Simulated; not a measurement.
# NiO2: energy against volume

The task, for NiO2: make a base run at the listed cell, then follow the energy without spin against volume, then follow energy and moments against volume.

Method: DFT r2SCAN+U, scalar-relativistic, plane waves, PAW.

## Step 1: The structure to begin with

It takes space group C2/m (No. 12, monoclinic). The conventional cell has a = 4.875 Å, b = 2.814 Å, c = 4.802 Å, α = 90.00°, β = 109.55°, γ = 90.00°. Ni (site symmetry 2/m) is surrounded by 6 O at 1.92 to 1.95 Å. O (site symmetry m) has 3 Ni at 1.92 to 1.95 Å in its first shell of neighbours.

Cell or atoms stand a little off a more symmetric structure (R-3m at a tolerance of 0.3 Å), so results at this geometry aren't those of that ideal crystal.

As a file:

```cif
data_structure
_symmetry_space_group_name_H-M 'P 1'
_symmetry_Int_Tables_number 1
_cell_length_a 2.8146
_cell_length_b 2.8146
_cell_length_c 4.8023
_cell_angle_alpha 106.851
_cell_angle_beta 106.851
_cell_angle_gamma 59.987
_cell_volume 31.04
loop_
_atom_site_label
_atom_site_type_symbol
_atom_site_fract_x
_atom_site_fract_y
_atom_site_fract_z
_atom_site_occupancy
Ni1 Ni 0.00000 0.00000 0.00000 1
O1 O 0.73800 0.73800 0.23100 1
O2 O 0.26200 0.26200 0.76900 1
```

Source of the structure: the Crystallography Open Database. It is taken as it stands there.

## Step 2: Probe: one point at the start

input.yaml reads:

```yaml
crystal:
  lattice:
    - [2.4377, -1.40705, 0.0]
    - [2.4377, 1.40705, 0.0]
    - [-1.60732, 0.0, 4.52531]
  atoms:
    - { symbol: Ni, position: [0.0, 0.0, 0.0], spin: 2.0 }
    - { symbol: O, position: [0.738, 0.738, 0.231] }
    - { symbol: O, position: [0.262, 0.262, 0.769] }
basis:
  ecutwfc: 500
kpoints:
  mp_grid: { grid: [8, 8, 4] }
hamiltonian:
  xc: r2scan
  hubbard: { sites: [{ species: Ni, l: d, u_eff: 6.2 }] }
scf:
  occupations: { method: gaussian, width: 0.1 }
output:
  forces: true
  stress: true
  eigenvalues: true
  populations: true
magnetization:
  spin_polarized: true
```

Command:

```sh
$ dft run input.yaml --threads 1 --pin off --max-ram 2560MiB --backend cpu --events-out ev --progress --plain --runs-dir out
```

The program printed:

```text
Warning: RAYON_NUM_THREADS=1 ignored (pool sized by the plan → 1); use --threads N
Ni: projections on atomic orbitals take those of the free atom [Ne] 3s2 3p6 3d8 4s2, of charge +0.00 (hamiltonian.pseudopotentials.projection_atoms); the dataset's partial waves leave at most 1.6e-6 of an orbital's norm unspanned inside its sphere
O: projections on atomic orbitals take those of the free atom [He] 2s2 2p4, of charge +0.00 (hamiltonian.pseudopotentials.projection_atoms); the dataset's partial waves leave at most 1.9e-8 of an orbital's norm unspanned inside its sphere
Engine: dft, aarch64-unknown-linux-gnu
Pseudopotentials: kind: paw
Pseudopotential: Ni, paw, valence charge 18, recommended cutoff 500 eV (meta_gga), Ni.paw
Pseudopotential: O, paw, valence charge 6, recommended cutoff 500 eV (meta_gga), O.paw
Functional definition: r2SCAN
  parameter k0 = 0.174
  parameter k1 = 0.065
  parameter a1 = 4.9479
  exchange = r2scan_x(k0 = k0, k1 = k1, a1 = a1)
  correlation = r2scan_c
Crystal: 3 atoms, lattice volume = 31.043 Å³
Basis set: ecut = 500 eV, 791 PW (Γ), exchange–correlation on 96×96×144 points (64 copies of the dense FFT grid, shifted against one another)
Bands: 20, of which v1, the nominal top of the filled ones, is band 15 counted from 1 (14 counted from 0)
Symmetry: 4 space group operations
Space group: C2/m (ITA 12), of the structure as read, at distance tolerance 3.1e-5 Å
Magnetic group: BNS 12.58 (UNI 65), of the structure as read, at distance tolerance 3.1e-5 Å
k-points: 78 of 256
Non-local potential: Ni, projectors of the file, l = 0: 3, l = 1: 2, l = 2: 3, l = 3: 1
Non-local potential: O, projectors of the file, l = 0: 2, l = 1: 2, l = 2: 1
PAW form: soft (Blöchl's): semilocal exchange-correlation on the pseudo side does not see the compensation charge
PAW frozen core: Ni, regenerated for the run's functional (the file was generated under x = pbe(κ = 0.804, μ = 0.2195149727645171), c = pbe(β = 0.06672455060314922))
PAW frozen core: O, regenerated for the run's functional (the file was generated under x = pbe(κ = 0.804, μ = 0.2195149727645171), c = pbe(β = 0.06672455060314922))
PAW one-centre angular grid: Ni, 590 points (default); XC on 160 Gauss nodes
PAW one-centre angular grid: O, 302 points (default); XC on 160 Gauss nodes
Initial density: superposition of atomic densities (chi_scale 0.1, normalization cell, long waves kept (reshape's long-wave potential 0.20 eV rms))
Starting moments: Σ|m| = 2 μB on 1 of 3 sites
Initial wavefunctions: pseudopotential atomic-orbital guess
Functional: x = r2scan, c = r2scan; τ floored in thin density (d = 2e-4 eV/Å³)
SCF iter   1: F=—  HF=-6980.329647 eV  |F-HF|=—  |Δ(HF+E_count)|=         —  Δρ=3.43e-1 (↑1.04e-1 ↓3.43e-1)  dr2=4.85e1  dr2_τ=1.54e-1  dr2_m=5.32e0  M=0.256 μB ∫|m|=0.368 μB  β_m=0.30  ethr=3.10e-3  ⟨swp⟩=5.7  Hψ=13358  notcnv=0
preconditioner: auto → none  [metal: Δε(μ)=0.004 eV  Ē_g=16.413 eV  σ=0.100 eV  W_gap=0.02  n_scr=8 (ndim 8)  ℏωp=31.3 eV  f_vac=0.064  D(μ)=2.60/eV (n_scr^D=28)  sad-step TF]
SCF iter   2: F=—  HF=-6974.535952 eV  |F-HF|=—  |Δ(HF+E_count)|=    5.79e0  Δρ=8.29e-2 (↑8.29e-2 ↓6.74e-2)  dr2=1.15e0  dr2_τ=1.31e-1  dr2_m=9.23e-1  M=0.312 μB ∫|m|=1.173 μB  β_m=0.30  ethr=3.10e-3  ⟨swp⟩=4.1  Hψ=9212  notcnv=0  defer=79  κ⁻¹=1.0e0(r=1)
SCF iter   3: F=—  HF=-6975.084750 eV  |F-HF|=—  |Δ(HF+E_count)|=   5.49e-1  Δρ=6.30e-2 (↑6.30e-2 ↓6.08e-2)  dr2=3.76e-1  dr2_τ=1.39e-2  dr2_m=7.54e-1  M=0.046 μB ∫|m|=1.266 μB  β_m=0.30  ethr=3.10e-3  ⟨swp⟩=3.2  Hψ=6851  notcnv=0  defer=93  κ⁻¹=5.6e-3(r=2)
SCF iter   4: F=—  HF=-6975.774875 eV  |F-HF|=—  |Δ(HF+E_count)|=   6.90e-1  Δρ=4.39e-2 (↑4.39e-2 ↓3.90e-2)  dr2=1.23e-1  dr2_τ=5.29e-3  dr2_m=3.87e-1  M=0.000 μB ∫|m|=1.351 μB  β_m=0.30  ethr=1.25e-3  ⟨swp⟩=3.1  Hψ=6694  notcnv=0  defer=106  κ⁻¹=5.1e-4(r=3)
SCF iter   5: F=—  HF=-6976.222434 eV  |F-HF|=—  |Δ(HF+E_count)|=   4.48e-1  Δρ=3.16e-2 (↑3.16e-2 ↓2.47e-2)  dr2=1.17e-1  dr2_τ=2.30e-3  dr2_m=1.80e-1  M=0.000 μB ∫|m|=1.422 μB  β_m=0.30  ethr=4.10e-4  ⟨swp⟩=2.2  Hψ=5989  notcnv=0  defer=135  κ⁻¹=1.1e-5(r=4)
SCF iter   6: F=—  HF=-6976.425659 eV  |F-HF|=—  |Δ(HF+E_count)|=   2.03e-1  Δρ=1.79e-2 (↑1.79e-2 ↓1.73e-2)  dr2=6.78e-3  dr2_τ=1.47e-3  dr2_m=8.39e-2  M=-0.000 μB ∫|m|=1.502 μB  β_m=1.00  ethr=3.91e-4  ⟨swp⟩=2.1  Hψ=4535  notcnv=0  defer=142  κ⁻¹=7.7e-6(r=5)
SCF iter   7: F=—  HF=-6976.527237 eV  |F-HF|=—  |Δ(HF+E_count)|=   1.02e-1  Δρ=8.32e-3 (↑6.53e-3 ↓8.32e-3)  dr2=2.02e-3  dr2_τ=5.76e-4  dr2_m=1.54e-2  M=0.000 μB ∫|m|=1.643 μB  β_m=1.00  ethr=2.26e-5  ⟨swp⟩=2.0  Hψ=7096  notcnv=0  defer=149  κ⁻¹=1.4e-6(r=6)
SCF iter   8: F=—  HF=-6976.595611 eV  |F-HF|=—  |Δ(HF+E_count)|=   6.84e-2  Δρ=8.45e-3 (↑1.76e-3 ↓8.45e-3)  dr2=1.70e-2  dr2_τ=2.86e-4  dr2_m=6.22e-3  M=-0.000 μB ∫|m|=1.734 μB  β_m=1.00  ethr=6.73e-6  ⟨swp⟩=2.0  Hψ=5558  notcnv=0  defer=149  κ⁻¹=5.8e-7(r=7)
SCF iter   9: F=—  HF=-6976.655036 eV  |F-HF|=—  |Δ(HF+E_count)|=   5.94e-2  Δρ=1.53e-2 (↑8.79e-3 ↓1.53e-2)  dr2=1.52e-1  dr2_τ=6.16e-4  dr2_m=3.33e-3  M=-0.000 μB ∫|m|=1.802 μB  β_m=1.00  ethr=6.73e-6  ⟨swp⟩=2.0  Hψ=5712  notcnv=0  defer=149  κ⁻¹=1.9e-8(r=8)
SCF iter  10: F=—  HF=-6976.741261 eV  |F-HF|=—  |Δ(HF+E_count)|=   8.62e-2  Δρ=2.58e-2 (↑2.20e-2 ↓2.58e-2)  dr2=5.94e-1  dr2_τ=1.61e-3  dr2_m=1.65e-3  M=-0.000 μB ∫|m|=1.844 μB  β_m=0.30  ethr=6.73e-6  ⟨swp⟩=2.3  Hψ=6187  notcnv=0  defer=149
Mixer restart at iter 10: flushing history
spin-set hold released at iteration 10 (site moments contracting): the magnetisation degrees of freedom join the quasi-Newton model from the next iteration; the mixer history was flushed
SCF iter  11: F=—  HF=-6976.788898 eV  |F-HF|=—  |Δ(HF+E_count)|=   4.76e-2  Δρ=3.55e-2 (↑3.55e-2 ↓1.75e-2)  dr2=6.41e-1  dr2_τ=7.75e-3  dr2_m=2.41e-2  M=-0.000 μB ∫|m|=1.952 μB  β_m=0.30  ethr=6.73e-6  ⟨swp⟩=3.6  Hψ=9099  notcnv=0  defer=149  κ⁻¹=1.0e0(r=1)
SCF iter  12: F=—  HF=-6976.706990 eV  |F-HF|=—  |Δ(HF+E_count)|=   8.19e-2  Δρ=8.99e-3 (↑7.19e-3 ↓8.99e-3)  dr2=4.68e-3  dr2_τ=2.04e-4  dr2_m=1.65e-2  M=-0.000 μB ∫|m|=1.972 μB  β_m=0.30  ethr=6.73e-6  ⟨swp⟩=3.1  Hψ=8395  notcnv=0  defer=127  κ⁻¹=8.4e-4(r=2)
SCF iter  13: F=—  HF=-6976.702659 eV  |F-HF|=—  |Δ(HF+E_count)|=   4.33e-3  Δρ=8.90e-3 (↑7.06e-3 ↓8.90e-3)  dr2=5.16e-3  dr2_τ=2.14e-4  dr2_m=1.58e-2  M=-0.000 μB ∫|m|=1.959 μB  β_m=0.30  ethr=6.73e-6  ⟨swp⟩=1.0  Hψ=3181  notcnv=0  defer=127  κ⁻¹=3.5e-6(r=3)
SCF iter  14: F=—  HF=-6976.763750 eV  |F-HF|=—  |Δ(HF+E_count)|=   6.11e-2  Δρ=9.68e-3 (↑9.68e-3 ↓7.11e-3)  dr2=1.79e-3  dr2_τ=2.66e-4  dr2_m=1.95e-2  M=-0.000 μB ∫|m|=2.182 μB  β_m=0.30  ethr=6.73e-6  ⟨swp⟩=2.4  Hψ=5932  notcnv=0  defer=127  κ⁻¹=7.3e-7(r=4)
SCF iter  15: F=—  HF=-6976.814729 eV  |F-HF|=—  |Δ(HF+E_count)|=   5.10e-2  Δρ=2.02e-3 (↑2.02e-3 ↓1.71e-3)  dr2=8.37e-4  dr2_τ=3.08e-5  dr2_m=4.56e-4  M=-0.000 μB ∫|m|=2.561 μB  β_m=0.30  ethr=5.98e-6  ⟨swp⟩=2.4  Hψ=7213  notcnv=0  defer=128  κ⁻¹=4.4e-7(r=5)
SCF iter  16: F=—  HF=-6976.814668 eV  |F-HF|=—  |Δ(HF+E_count)|=   6.07e-5  Δρ=9.92e-4 (↑8.42e-4 ↓9.92e-4)  dr2=1.34e-4  dr2_τ=8.45e-6  dr2_m=1.50e-4  M=-0.000 μB ∫|m|=2.577 μB  β_m=0.30  ethr=2.79e-6  ⟨swp⟩=2.0  Hψ=5398  notcnv=0  defer=128  κ⁻¹=3.6e-7(r=6)
SCF iter  17: F=—  HF=-6976.814808 eV  |F-HF|=—  |Δ(HF+E_count)|=   1.40e-4  Δρ=6.26e-4 (↑6.26e-4 ↓5.43e-4)  dr2=2.22e-5  dr2_τ=2.97e-6  dr2_m=8.17e-5  M=-0.000 μB ∫|m|=2.566 μB  β_m=0.30  ethr=4.47e-7  ⟨swp⟩=2.1  Hψ=4609  notcnv=0  defer=128  κ⁻¹=3.5e-7(r=7)
SCF iter  18: F=—  HF=-6976.814874 eV  |F-HF|=—  |Δ(HF+E_count)|=   6.59e-5  Δρ=4.81e-4 (↑2.61e-4 ↓4.81e-4)  dr2=1.85e-5  dr2_τ=5.51e-7  dr2_m=3.69e-5  M=0.000 μB ∫|m|=2.585 μB  β_m=0.30  ethr=7.39e-8  ⟨swp⟩=3.0  Hψ=5974  notcnv=0  defer=128  κ⁻¹=3.5e-7(r=8)
SCF iter  19: F=—  HF=-6976.814908 eV  |F-HF|=—  |Δ(HF+E_count)|=   3.42e-5  Δρ=1.36e-4 (↑1.36e-4 ↓1.33e-4)  dr2=1.32e-6  dr2_τ=1.40e-7  dr2_m=4.30e-6  M=-0.000 μB ∫|m|=2.572 μB  β_m=0.30  ethr=6.16e-8  ⟨swp⟩=2.4  Hψ=6036  notcnv=0  defer=128  κ⁻¹=9.3e-7(r=8)
SCF iter  20: F=—  HF=-6976.814920 eV  |F-HF|=—  |Δ(HF+E_count)|=   1.25e-5  Δρ=1.28e-4 (↑1.28e-4 ↓6.37e-5)  dr2=1.50e-6  dr2_τ=4.86e-8  dr2_m=2.31e-6  M=-0.000 μB ∫|m|=2.579 μB  β_m=0.30  ethr=4.39e-9  ⟨swp⟩=3.0  Hψ=6039  notcnv=0  defer=128  κ⁻¹=4.1e-5(r=8)
SCF iter  21: F=—  HF=-6976.814923 eV  |F-HF|=—  |Δ(HF+E_count)|=   2.18e-6  Δρ=3.82e-5 (↑2.39e-5 ↓3.82e-5)  dr2=8.07e-8  dr2_τ=4.03e-9  dr2_m=2.36e-7  M=0.000 μB ∫|m|=2.577 μB  β_m=0.30  ethr=3.33e-10  ⟨swp⟩=8.3  Hψ=17648  notcnv=0  κ⁻¹=1.9e-6(r=8)
SCF iter  22: F=—  HF=-6976.814923 eV  |F-HF|=—  |Δ(HF+E_count)|=   3.25e-7  Δρ=3.47e-5 (↑1.67e-5 ↓3.47e-5)  dr2=5.76e-8  dr2_τ=5.80e-9  dr2_m=1.78e-7  M=-0.000 μB ∫|m|=2.578 μB  β_m=0.30  ethr=2.69e-10  ⟨swp⟩=5.6  Hψ=14247  notcnv=0  κ⁻¹=2.3e-6(r=8)
iter 23 did not close the SCF: its close was put off for a magnetic moment that had not settled (scf_convergence_deferred on its scf_iter line)
SCF iter  23: F=-6976.814924 eV  HF=-6976.814924 eV  |F-HF|=4.15e-8  |Δ(HF+E_count)|=   5.69e-7  Δρ=1.22e-5 (↑5.42e-6 ↓1.22e-5)  dr2=1.05e-8  dr2_τ=5.71e-10  dr2_m=1.58e-8  M=-0.000 μB ∫|m|=2.577 μB  β_m=0.30  ethr=1.92e-10  ⟨swp⟩=5.7  Hψ=13994  notcnv=0  κ⁻¹=3.2e-6(r=8)
SCF iter  24: F=-6976.814924 eV  HF=-6976.814924 eV  |F-HF|=2.00e-8  |Δ(HF+E_count)|=   8.45e-8  Δρ=6.80e-6 (↑3.97e-6 ↓6.80e-6)  dr2=2.84e-9  dr2_τ=1.45e-10  dr2_m=6.01e-9  M=0.000 μB ∫|m|=2.577 μB  ethr=3.51e-11  ⟨swp⟩=2.5  Hψ=11296  notcnv=0
SCF 1 converged in 24 iterations: F = -6976.814924 eV  dr2 = 2.84e-9
Symmetry: 2 space group operations
k-points: 132 of 256
Initial density: read from a saved state, or passed on in memory by an earlier SCF of this step, an earlier step, the calling program or the single point that the run made first
Starting moments: Σ|m| = 2 μB on 1 of 3 sites; this step starts from the density that it was given
Initial wavefunctions: those read from a saved state, or passed on in memory by an earlier step or the calling program
iter 1 solved again at ethr=9.47e-12 eV; its pass at ethr=3.33e-6 eV (dr2=2.84e-9 eV) is discarded
SCF iter   1: F=-6976.814924 eV  HF=-6976.814924 eV  |F-HF|=2.00e-8  |Δ(HF+E_count)|=         —  Δρ=6.81e-6 (↑3.97e-6 ↓6.81e-6)  dr2=2.84e-9  dr2_τ=1.45e-10  dr2_m=6.01e-9  M=-0.000 μB ∫|m|=2.577 μB  ethr=9.47e-12  ⟨swp⟩=1.0  Hψ=28446  notcnv=0
preconditioner: auto → none  [metal: Δε(μ)=0.079 eV  Ē_g=16.072 eV  σ=0.100 eV  W_gap=0.43  n_scr=8 (ndim 8)  ℏωp=31.3 eV  f_vac=0.139  D(μ)=0.29/eV (n_scr^D=0)]
SCF iter   2: F=-6976.808609 eV  HF=-6976.810063 eV  |F-HF|=1.45e-3  |Δ(HF+E_count)|=   4.86e-3  Δρ=1.70e-3 (↑1.66e-3 ↓1.70e-3)  dr2=2.36e-3  dr2_τ=1.51e-5  dr2_m=7.62e-5  M=-0.000 μB ∫|m|=2.582 μB  ethr=3.33e-6  ⟨swp⟩=1.0  Hψ=24816  notcnv=0
SCF iter   3: F=-6976.814901 eV  HF=-6976.814920 eV  |F-HF|=1.94e-5  |Δ(HF+E_count)|=   4.86e-3  Δρ=2.18e-4 (↑2.18e-4 ↓1.28e-4)  dr2=1.81e-5  dr2_τ=7.41e-8  dr2_m=1.56e-6  M=-0.000 μB ∫|m|=2.575 μB  ethr=3.33e-6  ⟨swp⟩=1.0  Hψ=11764  notcnv=0
SCF iter   4: F=-6976.814924 eV  HF=-6976.814924 eV  |F-HF|=3.34e-8  |Δ(HF+E_count)|=   3.28e-6  Δρ=8.11e-6 (↑8.11e-6 ↓3.88e-6)  dr2=4.29e-8  dr2_τ=3.78e-10  dr2_m=2.25e-9  M=-0.000 μB ∫|m|=2.577 μB  ethr=3.33e-10  ⟨swp⟩=2.0  Hψ=12837  notcnv=0
SCF 2 converged in 4 iterations: F = -6976.814924 eV  dr2 = 4.29e-8
an SCF along what the orbitals of the run's state read of its open shells (or to have them read: on a GPU, or by another smearing), with 2 of the crystal's symmetry operations given up (132 k-points in place of 78), reached no lower state that the run goes on to. This is no proof of a minimum
this state was not tested for a lower state beside it, because the mixer in use, unlike msr1, does not test its closes by its own steps (another_mixer; see scf.mixing.algorithm and scf.lower_state_search)
SCF converged after 24 iterations
Magnetization: 0.0000 μB (15.0000 up, 15.0000 down)
Absolute magnetization: 2.5754 μB (∫|ρ↑−ρ↓|, with the PAW one-centre terms)
Spin contamination: 0.8914 ħ² per cell (⟨S²⟩ above its minimum at these occupations)
Per-site moments (μB) at R_I (Å): [(1.1972936104992393, 0.7929389437915166), (-0.5819012211793975, 0.7929389437915167), (-0.5819012211793977, 0.7929389437915166)]
Free energy (F): -6976.814924 eV
Harris-Foulkes:  -6976.814924 eV  (|F-HF|=2.00e-8)
Internal energy: -6976.813470 eV  (E = F + TS)
E sigma→0 (E₀):  -6976.814197 eV
Entropy (-TS):   -0.001453 eV (-0.484 meV/atom)
Fermi energy:    7.314173 eV
--- Per-component energies (eV) ---
  E_band       = -549.564433
  E_kinetic    = 620.233318
  E_local      = -5710.585542  (includes V_loc(G=0)·N_el)
  E_nonlocal   = 730.168048
  E_hartree    = 2374.522155
  E_xc         = -222.483139
  E_vxc        = -323.582879  (∫ρ·V_xc dr)
  E_hubbard    = 1.917643  (on-site DFT+U / exact-exchange correction)
  E_vhub       = -21.250255  (the Hubbard potential's part of the band-sum identity)
  E_paw        = -1954.656543  (= ΣΔE_a)
  E_vpaw       = -615.477524  (= ΣTr[D̂ρ^β])
  E_aug_tail   = 0.002538  (compensation charges beyond the density's cutoff)
  E_vtau       = 21.884774  (kinetic-family band-sum trace: ∫τ·v_τ [+ j·A + Jᵃ·Aᵃ] dr)
  E_ewald      = -2815.567998
  E_core_change = -0.363950  (= ΣΔE_core)
  E_smearing   = -0.001453  (= −TS)
  E_closure    = -0.000000  (closes the sum)
  Σ components = -6976.814924   (vs F -6976.814924, Δ=0.00e0)
--- Forces (eV/Å), atoms counted from 1 ---
  atom   1  Ni     0.00000000     0.00000000     0.00000000
  atom   2  O      0.21667847     0.00000000    -0.94030118
  atom   3  O     -0.21667847    -0.00000000     0.94030118
  max |Σ_I F_I| component: 0.00e0 eV/Å
--- Stress (GPa, compression-positive) ---
        3.578453      -0.000000       2.318100
       -0.000000       5.437893       0.000000
        2.316383       0.000000     -10.131392
  P = ⅓ Tr σ = -0.3717 GPa (-3.717 kbar)
--- Band table (eV; the first three rows and the last of 156) ---
  k-point 0 ↑: bands = ["-101.6051", "-60.4722", "-60.4714", "-60.3927", "-12.4156", "-10.3566", "-0.2516", "-0.0420", "-0.0125", "1.4332", "1.4428", "4.8151", "6.8291", "6.9247", "7.5358", "8.4070", "8.5103", "15.1908", "18.7678", "23.8699"]
  k-point 1 ↑: bands = ["-101.6051", "-60.4722", "-60.4714", "-60.3927", "-12.3072", "-10.5292", "-0.0386", "-0.0166", "-0.0066", "1.4346", "1.4440", "4.9933", "6.7679", "6.8571", "6.8783", "8.4437", "8.5616", "16.0032", "18.6429", "23.7294"]
  k-point 2 ↑: bands = ["-101.6051", "-60.4722", "-60.4714", "-60.3927", "-12.1765", "-10.7218", "-0.0334", "-0.0006", "0.2261", "1.4360", "1.4453", "5.6375", "5.7401", "6.7099", "6.8338", "8.4783", "8.6096", "17.1598", "18.1258", "23.6351"]
  k-point 77 ↓: bands = ["-99.2162", "-58.2528", "-58.2443", "-58.1054", "-11.8166", "-11.8150", "-0.3597", "1.5781", "2.1988", "2.2554", "3.8564", "4.0317", "4.2935", "4.3826", "4.6599", "11.2505", "11.4237", "19.9989", "20.6247", "22.3818"]
Occupation matrices written to <dir>
--- Löwdin populations: 3 sites ---
  site symbol       q [e]    m [muB]
     0     Ni     16.6343     1.2782
     1      O      6.6208    -0.6531
     2      O      6.6208    -0.6531
  spilling = 0.004141 (of n_electrons = 30.000000)
```

Wall time 88 s (1 thread of Arm Neoverse V2, shared host); peak memory 0.85 GiB.

By site:

```
atom  moment in the atom's sphere (μB)  Löwdin electrons
 Ni1                              1.20             16.63
  O2                             -0.58              6.62
  O3                             -0.58              6.62
```

The probe gives pressure -0.4 GPa, largest force 0.96 eV/Å, gap on this mesh none (metal). The gap decides the next run's mesh: 18×18×10 points.

(Part 1 of 4 ends here.)
